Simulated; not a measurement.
# KGeIr: a trial structure relaxed, part 3 of 3

Aim: relax a trial structure of KGeIr and see where it ends.

DFT PBE, scalar-relativistic, plane waves, PAW. The steps go on from the part before.

## 4. Full relaxation

The end of the coarse run is the new start.

input.yaml

```yaml
crystal:
  lattice:
    - [4.7378676637, 0.0, 0.0]
    - [0.0, 4.7378676637, 0.0]
    - [0.0, 0.0, 28.8569356]
  atoms:
    - { symbol: K, position: [0.0, 0.0, 0.2760250397] }
    - { symbol: Ge, position: [0.5, 0.5, 0.3437539469] }
    - { symbol: Ir, position: [0.5, 0.5, 0.2682570916] }
  periodic: [true, true, false]
basis:
  ecutwfc: 420
kpoints:
  mp_grid: { grid: [8, 8, 1] }
hamiltonian:
  xc: pbe
scf:
  occupations: { method: gaussian, width: 0.01 }
output:
  forces: true
  stress: true
  eigenvalues: true
relax:
  adjacent_minimum: "off"
  f_tol: 0.01
  max_steps: 80
  cell: { stress_2d_tol: 0.02 }
```

Launch:

```
> dft run input.yaml --threads 1 --pin off --max-ram 2048MiB --backend cpu --events-out ev --progress --plain --runs-dir out
```

The log of the run:

```text
Warning: RAYON_NUM_THREADS=1 ignored (pool sized by the plan → 1); use --threads N
Engine: dft, aarch64-unknown-linux-gnu
Pseudopotentials: kind: paw
Pseudopotential: K, paw, valence charge 9, recommended cutoff 420 eV (normal), K.paw
Pseudopotential: Ge, paw, valence charge 14, recommended cutoff 420 eV (normal), Ge.paw
Pseudopotential: Ir, paw, valence charge 17, recommended cutoff 420 eV (normal), Ir.paw
Functional definition: PBE
  parameter kappa = 0.804
  parameter beta = 0.06672455060314922
  exchange = pbe_x(kappa = kappa, mu = beta*pi^2/3)
  correlation = pbe_c(beta = beta)
Crystal: 3 atoms, lattice volume = 647.763 Å³
Basis set: ecut = 420 eV, 12593 PW (Γ), exchange–correlation on 64×64×400 points (8 copies of the dense FFT grid, shifted against one another)
Bands: 24, of which v1, the nominal top of the filled ones, is band 20 counted from 1 (19 counted from 0)
Symmetry: 8 space group operations
Space group: P4mm (ITA 99), of the structure as read, at distance tolerance 8.7e-5 Å
k-points: 15 of 64
Non-local potential: K, projectors of the file, l = 0: 3, l = 1: 2, l = 2: 2
Non-local potential: Ge, projectors of the file, l = 0: 2, l = 1: 2, l = 2: 3, l = 3: 1
Non-local potential: Ir, projectors of the file, l = 0: 3, l = 1: 2, l = 2: 2, l = 3: 1
PAW form: soft (Blöchl's): semilocal exchange-correlation on the pseudo side does not see the compensation charge
PAW one-centre angular grid: K, 110 points (default); XC on 64 Gauss nodes
PAW one-centre angular grid: Ge, 590 points (default); XC on 64 Gauss nodes
PAW one-centre angular grid: Ir, 590 points (default); XC on 64 Gauss nodes
Initial density: superposition of atomic densities (neutral atoms: chi_scale 0, normalization atom), corrected by the library's trained network
Initial wavefunctions: pseudopotential atomic-orbital guess
Functional: x = pbe(κ = 0.804, μ = 0.2195149727645171), c = pbe(β = 0.06672455060314922)
SCF iter   1: F=—  HF=-17764.792892 eV  |F-HF|=—  |Δ(HF+E_count)|=         —  Δρ=2.92e-3  dr2=1.13e-1  ethr=1.77e-3  ⟨swp⟩=12.7  Hψ=2226  notcnv=0
preconditioner: auto → Resta (q_TF=auto, 1.715 Å⁻¹)  ε∞=1.8  [insulator: Δε(μ)=0.175 eV  Ē_g=7.337 eV  σ=0.010 eV  W_gap=1.00  n_scr=50 (ndim 8)  ℏωp=6.5 eV  f_vac=0.789  D(μ)=0.00/eV (n_scr^D=0)  ε∞_Penn≈1.8  vacuum switching on, ρ_ref=3.9e-3 e/Å³]
SCF iter   2: F=—  HF=-17764.849222 eV  |F-HF|=—  |Δ(HF+E_count)|=   5.63e-2  Δρ=5.20e-3  dr2=1.01e0  ethr=2.81e-4  ⟨swp⟩=4.1  Hψ=841  notcnv=0  recentre
SCF iter   3: F=—  HF=-17764.783754 eV  |F-HF|=—  |Δ(HF+E_count)|=   6.55e-2  Δρ=1.95e-3  dr2=4.54e-2  ethr=2.81e-4  ⟨swp⟩=3.2  Hψ=664  notcnv=0
SCF iter   4: F=—  HF=-17764.780555 eV  |F-HF|=—  |Δ(HF+E_count)|=   3.20e-3  Δρ=7.36e-4  dr2=2.40e-3  ethr=1.13e-4  ⟨swp⟩=2.3  Hψ=529  notcnv=0
SCF iter   5: F=—  HF=-17764.781161 eV  |F-HF|=—  |Δ(HF+E_count)|=   6.06e-4  Δρ=2.03e-4  dr2=2.32e-4  ethr=6.00e-6  ⟨swp⟩=3.5  Hψ=812  notcnv=0
SCF iter   6: F=—  HF=-17764.781308 eV  |F-HF|=—  |Δ(HF+E_count)|=   1.48e-4  Δρ=8.18e-5  dr2=6.03e-5  ethr=5.81e-7  ⟨swp⟩=3.7  Hψ=826  notcnv=0
SCF iter   7: F=—  HF=-17764.781396 eV  |F-HF|=—  |Δ(HF+E_count)|=   8.74e-5  Δρ=2.73e-5  dr2=7.66e-6  ethr=1.51e-7  ⟨swp⟩=3.5  Hψ=600  notcnv=0
SCF iter   8: F=—  HF=-17764.781397 eV  |F-HF|=—  |Δ(HF+E_count)|=   8.52e-7  Δρ=9.67e-6  dr2=4.77e-7  ethr=1.92e-8  ⟨swp⟩=2.1  Hψ=625  notcnv=0
SCF iter   9: F=-17764.781397 eV  HF=-17764.781397 eV  |F-HF|=7.26e-8  |Δ(HF+E_count)|=   2.73e-7  Δρ=2.83e-6  dr2=5.14e-8  ethr=2.50e-10  ⟨swp⟩=9.3  Hψ=1775  notcnv=0
SCF 1 converged in 9 iterations: F = -17764.781397 eV  dr2 = 5.14e-8
relax step   1: F+E_penalty+E_count = -17764.78139694 eV  Δ(F+E_penalty+E_count) = +0.000e0 eV  max|allowed force component| = 4.242e-3 eV/Å  Δτ_max = 0.0000 Å  P = -0.059 N/m  Ω = 647.763 Å³  fix = [c, alpha, beta]  reactions: c -0.000 N/m  (9 SCF iters, dr2 threshold 1.00e-7 eV, accepted)
Crystal: 3 atoms, lattice volume = 646.819 Å³
Basis set: ecut = 420 eV, 12577 PW (Γ), exchange–correlation on 64×64×400 points (8 copies of the dense FFT grid, shifted against one another)
Initial density: handed on by an earlier stage of this run
Initial wavefunctions: those handed on with the density
iter 1 solved again at ethr=4.76e-8 eV; its pass at ethr=3.10e-3 eV (dr2=1.90e-5 eV) is discarded
SCF iter   1: F=—  HF=-17764.781484 eV  |F-HF|=—  |Δ(HF+E_count)|=         —  Δρ=2.42e-5  dr2=1.28e-5  ethr=4.76e-8  ⟨swp⟩=3.0  Hψ=2256  notcnv=0
preconditioner: auto → Resta (q_TF=auto, 1.716 Å⁻¹)  ε∞=1.8  [insulator: Δε(μ)=0.138 eV  Ē_g=7.376 eV  σ=0.010 eV  W_gap=1.00  n_scr=50 (ndim 8)  ℏωp=6.5 eV  f_vac=0.792  D(μ)=0.00/eV (n_scr^D=0)  ε∞_Penn≈1.8  vacuum switching on, ρ_ref=3.9e-3 e/Å³]
SCF iter   2: F=—  HF=-17764.781491 eV  |F-HF|=—  |Δ(HF+E_count)|=   7.21e-6  Δρ=5.09e-5  dr2=6.69e-5  ethr=3.20e-8  ⟨swp⟩=2.0  Hψ=455  notcnv=0
SCF iter   3: F=—  HF=-17764.781481 eV  |F-HF|=—  |Δ(HF+E_count)|=   9.88e-6  Δρ=3.06e-5  dr2=3.51e-5  ethr=3.20e-8  ⟨swp⟩=2.3  Hψ=467  notcnv=0
SCF iter   4: F=—  HF=-17764.781485 eV  |F-HF|=—  |Δ(HF+E_count)|=   3.48e-6  Δρ=1.42e-5  dr2=6.24e-6  ethr=3.20e-8  ⟨swp⟩=1.1  Hψ=362  notcnv=0
SCF iter   5: F=—  HF=-17764.781485 eV  |F-HF|=—  |Δ(HF+E_count)|=   2.27e-7  Δρ=2.64e-6  dr2=2.20e-7  ethr=1.56e-8  ⟨swp⟩=1.9  Hψ=389  notcnv=0
SCF iter   6: F=—  HF=-17764.781519 eV  |F-HF|=—  |Δ(HF+E_count)|=   3.45e-5  Δρ=6.29e-7  dr2=3.54e-9  ethr=1.46e-11  ⟨swp⟩=5.9  Hψ=1924  notcnv=0
SCF iter   7: F=-17764.781519 eV  HF=-17764.781519 eV  |F-HF|=2.79e-9  |Δ(HF+E_count)|=   1.31e-8  Δρ=5.35e-7  dr2=4.18e-9  ethr=8.86e-12  ⟨swp⟩=3.2  Hψ=1460  notcnv=0
SCF 2 converged in 7 iterations: F = -17764.781519 eV  dr2 = 4.18e-9
relax step   2: F+E_penalty+E_count = -17764.78151919 eV  Δ(F+E_penalty+E_count) = -1.222e-4 eV  max|allowed force component| = 1.471e-3 eV/Å  Δτ_max = 0.0001 Å  P = -0.047 N/m  Ω = 646.819 Å³  energy of the carried Pulay correction = +1.390e-5 eV  fix = [c, alpha, beta]  reactions: c -0.000 N/m  (7 SCF iters, dr2 threshold 5.86e-9 eV, accepted)
Crystal: 3 atoms, lattice volume = 643.068 Å³
Basis set: ecut = 420 eV, 12545 PW (Γ), exchange–correlation on 64×64×400 points (8 copies of the dense FFT grid, shifted against one another)
iter 1 solved again at ethr=9.49e-7 eV; its pass at ethr=3.10e-3 eV (dr2=3.79e-4 eV) is discarded
SCF iter   1: F=—  HF=-17764.781775 eV  |F-HF|=—  |Δ(HF+E_count)|=         —  Δρ=1.06e-4  dr2=2.87e-4  ethr=9.49e-7  ⟨swp⟩=3.0  Hψ=2290  notcnv=0
preconditioner: auto → Resta (q_TF=auto, 1.717 Å⁻¹)  ε∞=1.8  [insulator: Δε(μ)=0.136 eV  Ē_g=7.378 eV  σ=0.010 eV  W_gap=1.00  n_scr=50 (ndim 8)  ℏωp=6.5 eV  f_vac=0.792  D(μ)=0.00/eV (n_scr^D=0)  ε∞_Penn≈1.8  vacuum switching on, ρ_ref=3.9e-3 e/Å³]
SCF iter   2: F=—  HF=-17764.781902 eV  |F-HF|=—  |Δ(HF+E_count)|=   1.28e-4  Δρ=2.96e-4  dr2=2.54e-3  ethr=7.17e-7  ⟨swp⟩=2.3  Hψ=525  notcnv=0  recentre
SCF iter   3: F=—  HF=-17764.781737 eV  |F-HF|=—  |Δ(HF+E_count)|=   1.65e-4  Δρ=5.97e-5  dr2=9.74e-5  ethr=7.17e-7  ⟨swp⟩=2.4  Hψ=524  notcnv=0
SCF iter   4: F=—  HF=-17764.781732 eV  |F-HF|=—  |Δ(HF+E_count)|=   5.63e-6  Δρ=1.56e-5  dr2=1.68e-6  ethr=2.44e-7  ⟨swp⟩=1.9  Hψ=422  notcnv=0
SCF iter   5: F=—  HF=-17764.781765 eV  |F-HF|=—  |Δ(HF+E_count)|=   3.28e-5  Δρ=4.93e-6  dr2=1.39e-7  ethr=4.20e-9  ⟨swp⟩=3.4  Hψ=730  notcnv=0
SCF iter   6: F=—  HF=-17764.781765 eV  |F-HF|=—  |Δ(HF+E_count)|=   9.22e-8  Δρ=1.40e-6  dr2=1.30e-8  ethr=3.47e-10  ⟨swp⟩=2.9  Hψ=735  notcnv=0
SCF iter   7: F=-17764.781765 eV  HF=-17764.781765 eV  |F-HF|=3.48e-9  |Δ(HF+E_count)|=   3.86e-8  Δρ=3.77e-7  dr2=8.30e-10  ethr=9.33e-12  ⟨swp⟩=7.1  Hψ=1572  notcnv=0
SCF 3 converged in 7 iterations: F = -17764.781765 eV  dr2 = 8.30e-10
relax step   3: F+E_penalty+E_count = -17764.78176471 eV  Δ(F+E_penalty+E_count) = -2.455e-4 eV  max|allowed force component| = 3.689e-3 eV/Å  Δτ_max = 0.0007 Å  P = +0.001 N/m  Ω = 643.068 Å³  energy of the carried Pulay correction = +6.936e-5 eV  fix = [c, alpha, beta]  reactions: c +0.000 N/m  (7 SCF iters, dr2 threshold 3.73e-9 eV, accepted)
Initial wavefunctions: pseudopotential atomic-orbital guess (no wavefunctions were taken with the density)
iter 1 solved again at ethr=4.65e-7 eV; its pass at ethr=3.10e-3 eV (dr2=1.86e-4 eV) is discarded
SCF iter   1: F=—  HF=-17764.781654 eV  |F-HF|=—  |Δ(HF+E_count)|=         —  Δρ=3.23e-6  dr2=3.30e-8  ethr=4.65e-7  ⟨swp⟩=4.8  Hψ=3526  notcnv=0
eigensolver tolerance schedule: the retry pair's looser diagonalisation over-reported the residual by 5644.37 of it (diagonalisation noise at 5.55 of the residual, at the tolerance the schedule requests for it); recorded, not acted on — ethr = c·dr2/N_el stays at c = 1.0e-1
preconditioner: auto → Resta (q_TF=auto, 1.717 Å⁻¹)  ε∞=1.8  [insulator: Δε(μ)=0.130 eV  Ē_g=7.373 eV  σ=0.010 eV  W_gap=1.00  n_scr=50 (ndim 8)  ℏωp=6.5 eV  f_vac=0.792  D(μ)=0.00/eV (n_scr^D=0)  ε∞_Penn≈1.8  vacuum switching on, ρ_ref=3.9e-3 e/Å³]
SCF iter   2: F=—  HF=-17764.781688 eV  |F-HF|=—  |Δ(HF+E_count)|=   3.43e-5  Δρ=3.19e-6  dr2=2.72e-7  ethr=8.24e-11  ⟨swp⟩=4.7  Hψ=1104  notcnv=0
SCF iter   3: F=—  HF=-17764.781688 eV  |F-HF|=—  |Δ(HF+E_count)|=   5.26e-9  Δρ=2.93e-6  dr2=2.00e-7  ethr=8.24e-11  ⟨swp⟩=2.1  Hψ=511  notcnv=0
SCF iter   4: F=—  HF=-17764.781688 eV  |F-HF|=—  |Δ(HF+E_count)|=   1.16e-8  Δρ=1.03e-6  dr2=1.39e-8  ethr=8.24e-11  ⟨swp⟩=2.4  Hψ=463  notcnv=0
SCF iter   5: F=—  HF=-17764.781688 eV  |F-HF|=—  |Δ(HF+E_count)|=  4.87e-10  Δρ=4.64e-7  dr2=3.93e-9  ethr=3.48e-11  ⟨swp⟩=2.0  Hψ=423  notcnv=0
SCF iter   6: F=—  HF=-17764.781688 eV  |F-HF|=—  |Δ(HF+E_count)|=  1.67e-10  Δρ=9.60e-8  dr2=2.46e-10  ethr=9.82e-12  ⟨swp⟩=1.9  Hψ=421  notcnv=0
SCF iter   7: F=-17764.781688 eV  HF=-17764.781688 eV  |F-HF|=4.37e-11  |Δ(HF+E_count)|=  1.78e-10  Δρ=1.94e-8  dr2=2.17e-12  ethr=1.00e-12  ⟨swp⟩=7.9  Hψ=2334  notcnv=0
SCF 4 converged in 7 iterations: F = -17764.781688 eV  dr2 = 2.17e-12
relax step   4: F+E_penalty+E_count = -17764.78168830 eV  Δ(F+E_penalty+E_count) = +7.641e-5 eV  max|allowed force component| = 3.636e-3 eV/Å  Δτ_max = 0.0000 Å  P = +0.001 N/m  Ω = 643.068 Å³  fix = [c, alpha, beta]  reactions: c +0.000 N/m  stress off target by 9.72e-4 N/m on what of the cell is left free  SCF on the basis re-selected at this cell (its energy is not comparable with the rows above)  (7 SCF iters)
basis re-selected at this cell: Δ(F+E_penalty+E_count) = +7.641e-5 eV, ΔP = +0.000 N/m vs the last step (what re-selecting the basis moved, of the pressure what is left beyond the Pulay correction that the steps carried, after the strain that the cell walked since its last selection, with what the two solves' SCF thresholds leave and, on support functions, any second-order correction that the steps lacked; it is no measure of the basis error at this ecutwfc). This SCF's stress stands 9.72e-4 N/m from its target on what of the cell is left free (relax.cell.stress_2d_tol is 2.00e-2 N/m) and its largest allowed force component is 3.64e-3 eV/Å (relax.f_tol is 1.00e-2 eV/Å): within both
SCF converged after 7 iterations
Free energy (F): -17764.781688 eV
Harris-Foulkes:  -17764.781688 eV  (|F-HF|=4.37e-11)
Internal energy: -17764.781688 eV  (E = F + TS)
E sigma→0 (E₀):  -17764.781688 eV
Fermi energy:    -3.654836 eV
--- Per-component energies (eV) ---
  E_band       = -1027.789348
  E_kinetic    = 985.150099
  E_local      = -44718.983121  (includes V_loc(G=0)·N_el)
  E_nonlocal   = 505.829780
  E_hartree    = 21646.072718
  E_xc         = -474.128025
  E_vxc        = -522.815670  (∫ρ·V_xc dr)
  E_paw        = -12022.797655  (= ΣΔE_a)
  E_vpaw       = -569.116131  (= ΣTr[D̂ρ^β])
  E_aug_tail   = 0.000371  (compensation charges beyond the density's cutoff)
  E_ewald      = 16314.074145
  E_smearing   = -0.000000  (= −TS)
  E_closure    = 0.000000  (closes the sum)
  Σ components = -17764.781688   (vs F -17764.781688, Δ=0.00e0)
--- Forces (eV/Å), atoms counted from 1 ---
  atom   1  K     -0.00000000    -0.00000000     0.00013765
  atom   2  Ge     0.00000000     0.00000000    -0.00363571
  atom   3  Ir    -0.00000000    -0.00000000     0.00349798
  max |Σ_I F_I| component: 9.25e-8 eV/Å
--- 2D stress c σ (N/m, compression-positive) ---
        0.000972       0.000000       0.000000
        0.000000       0.000972       0.000000
        0.000000       0.000000       0.000000
  P = ½ c Tr σ = 0.0010 N/m
--- Band table (eV; the first three rows and the last of 15) ---
  k-point 0: bands = ["-94.0868", "-51.6523", "-50.7316", "-50.7316", "-33.5497", "-28.1670", "-28.1660", "-28.0468", "-28.0436", "-28.0436", "-17.1773", "-16.9982", "-16.9982", "-11.8365", "-5.9365", "-5.4269", "-5.3737", "-5.3737", "-4.4053", "-4.1101", "-2.3833", "-1.9599", "-1.9599", "-0.3850"]
  k-point 1: bands = ["-94.0868", "-51.6523", "-50.7316", "-50.7316", "-33.5494", "-28.1670", "-28.1659", "-28.0467", "-28.0436", "-28.0436", "-17.1765", "-17.0069", "-16.9988", "-11.8153", "-5.9025", "-5.4822", "-5.3687", "-5.2945", "-4.3598", "-4.0870", "-2.4061", "-2.1781", "-1.9464", "-0.2721"]
  k-point 2: bands = ["-94.0868", "-51.6523", "-50.7317", "-50.7316", "-33.5488", "-28.1670", "-28.1657", "-28.0467", "-28.0436", "-28.0436", "-17.1746", "-17.0278", "-17.0002", "-11.7631", "-5.8375", "-5.6078", "-5.3561", "-5.0685", "-4.2322", "-4.0297", "-2.8534", "-2.0935", "-1.9144", "-0.1290"]
  k-point 14: bands = ["-94.0868", "-51.6523", "-50.7318", "-50.7318", "-33.5469", "-28.1672", "-28.1651", "-28.0465", "-28.0437", "-28.0437", "-17.1669", "-17.0354", "-17.0354", "-11.5850", "-5.7414", "-5.7414", "-5.6249", "-4.2620", "-4.2601", "-3.7198", "-3.0926", "-3.0926", "-1.0991", "-0.1781"]
--- Relaxed structure (3 steps of the walk, 3 accepted, 1 SCFs on fresh bases) ---
  F+E_penalty+E_count = -17764.78168830 eV   max|allowed force component| = 3.636e-3 eV/Å   (the final SCF, on the basis selected at the relaxed cell)
  cell:  # Å, volume = 643.0675 Å³
    - [4.720665086739162, -1.6346185474284932e-33, -1.1340514096024483e-81]
    - [-1.6346185474284932e-33, 4.720665086739162, -1.0535712239483261e-96]
    - [-6.907168122216093e-81, -6.416987370167948e-96, 28.8569356]
  atoms:
    - { symbol: K, position: [2.929687215606959e-20, 4.657780429055565e-36, 0.2760497971376052] }
    - { symbol: Ge, position: [0.49999999999999994, 0.49999999999999994, 0.3437457618016767] }
    - { symbol: Ir, position: [0.49999999999999994, 0.49999999999999994, 0.2682405192607181] }
```

Wall time 89 s (1 thread of Arm Neoverse V2, shared host); peak memory 0.71 GiB.

Relaxation path:

| step | energy from step 1 (eV/cell) | largest force component (eV/Å) | area (Å²) |
| --- | --- | --- | --- |
| 1 | 0.0000 | 0.0042 | 22.447 |
| 2 | -0.0001 | 0.0015 | 22.415 |
| 3 | -0.0004 | 0.0037 | 22.285 |
| 4 | -0.0003 | 0.0036 | 22.285 |

Step 1 is the start. The plane-wave basis is chosen anew at step 4, where the geometry repeats and the energy can jump.

|  | before | after |
| --- | --- | --- |
| a (Å) | 4.738 | 4.721 |
| b (Å) | 4.738 | 4.721 |
| γ (°) | 90.0 | 90.0 |
| area (Å²/atom) | 7.48 | 7.43 |
| thickness between outermost nuclei (Å) | 2.18 | 2.18 |
| shortest distance (Å) | 2.179 | 2.179 |
| layer group | p4mm (No. 55) | p4mm (No. 55) |

## 5. Variant: occupations.width 0.2

input.yaml

```yaml
crystal:
  lattice:
    - [4.7206650867, 0.0, 0.0]
    - [0.0, 4.7206650867, 0.0]
    - [0.0, 0.0, 28.8569356]
  atoms:
    - { symbol: K, position: [0.0, 0.0, 0.2760497971] }
    - { symbol: Ge, position: [0.5, 0.5, 0.3437457618] }
    - { symbol: Ir, position: [0.5, 0.5, 0.2682405193] }
  periodic: [true, true, false]
basis:
  ecutwfc: 420
kpoints:
  mp_grid: { grid: [8, 8, 1] }
hamiltonian:
  xc: pbe
scf:
  occupations: { method: gaussian, width: 0.2 }
output:
  forces: true
  eigenvalues: true
  stress: true
```

Launch:

```
> dft run input.yaml --threads 1 --pin off --max-ram 2048MiB --backend cpu --events-out ev --progress --plain --runs-dir out
```

The log of the run, shortened:

```text
Warning: RAYON_NUM_THREADS=1 ignored (pool sized by the plan → 1); use --threads N
[...]
Pseudopotentials: kind: paw
Pseudopotential: K, paw, valence charge 9, recommended cutoff 420 eV (normal), K.paw
Pseudopotential: Ge, paw, valence charge 14, recommended cutoff 420 eV (normal), Ge.paw
Pseudopotential: Ir, paw, valence charge 17, recommended cutoff 420 eV (normal), Ir.paw
Functional definition: PBE
[...]
Crystal: 3 atoms, lattice volume = 643.068 Å³
[...]
Fermi energy:    -3.659338 eV
[...]
--- Forces (eV/Å), atoms counted from 1 ---
  atom   1  K      0.00000000     0.00000000     0.00267604
  atom   2  Ge    -0.00000000     0.00000000     0.05338694
  atom   3  Ir     0.00000000     0.00000000    -0.05604060
[...]
--- 2D stress c σ (N/m, compression-positive) ---
       -0.029788       0.000000       0.000000
        0.000000      -0.029788       0.000000
        0.000000       0.000000       0.000000
  P = ½ c Tr σ = -0.0298 N/m
--- Band table (eV; the first three rows and the last of 15) ---
[... band rows left out ...]
[...]
```

Wall time 18 s (1 thread of Arm Neoverse V2, shared host); peak memory 0.66 GiB.

| run | ending | energy change | gap (eV) | force (eV/Å) | cycles | time |
| --- | --- | --- | --- | --- | --- | --- |
| step 4 | converged | 0 | 0.13 | 0.00 | - | 89 s |
| variant | converged | +1.2 meV/atom (σ→0) | 0.17 | 0.06 | 8 | 18 s |

Changing the smearing moves the energy by +1.2 meV/atom (σ→0 values), and the gap on the mesh goes from 0.13 to 0.17 eV and the largest force goes from 0.00 to 0.06 eV/Å.

## 6. What came out

The summary covers parts 1 to 3. Changes of volume or cell count from the first structure of part 1.

```
                              quantity                                value
symmetry at the end (tolerance 0.02 Å)            layer group p4mm (No. 55)
                          relaxed cell  a = 4.721 Å, b = 4.721 Å, γ = 90.0°
                                  area                         7.43 Å²/atom
    thickness between outermost nuclei                               2.18 Å
              energy over the elements                        +1.10 eV/atom
                       gap on the mesh                              0.13 eV
```

**Reading.** The layer group p4mm (No. 55) is kept, and the area per atom shrinks by 8.8 % from the first guess. The formation energy is positive, so the separate elements lie lower. No finished test with a distortion of lower symmetry is shown, so the end may be a saddle point. These runs have no spin-orbit coupling; with Ir it would split and shift bands.
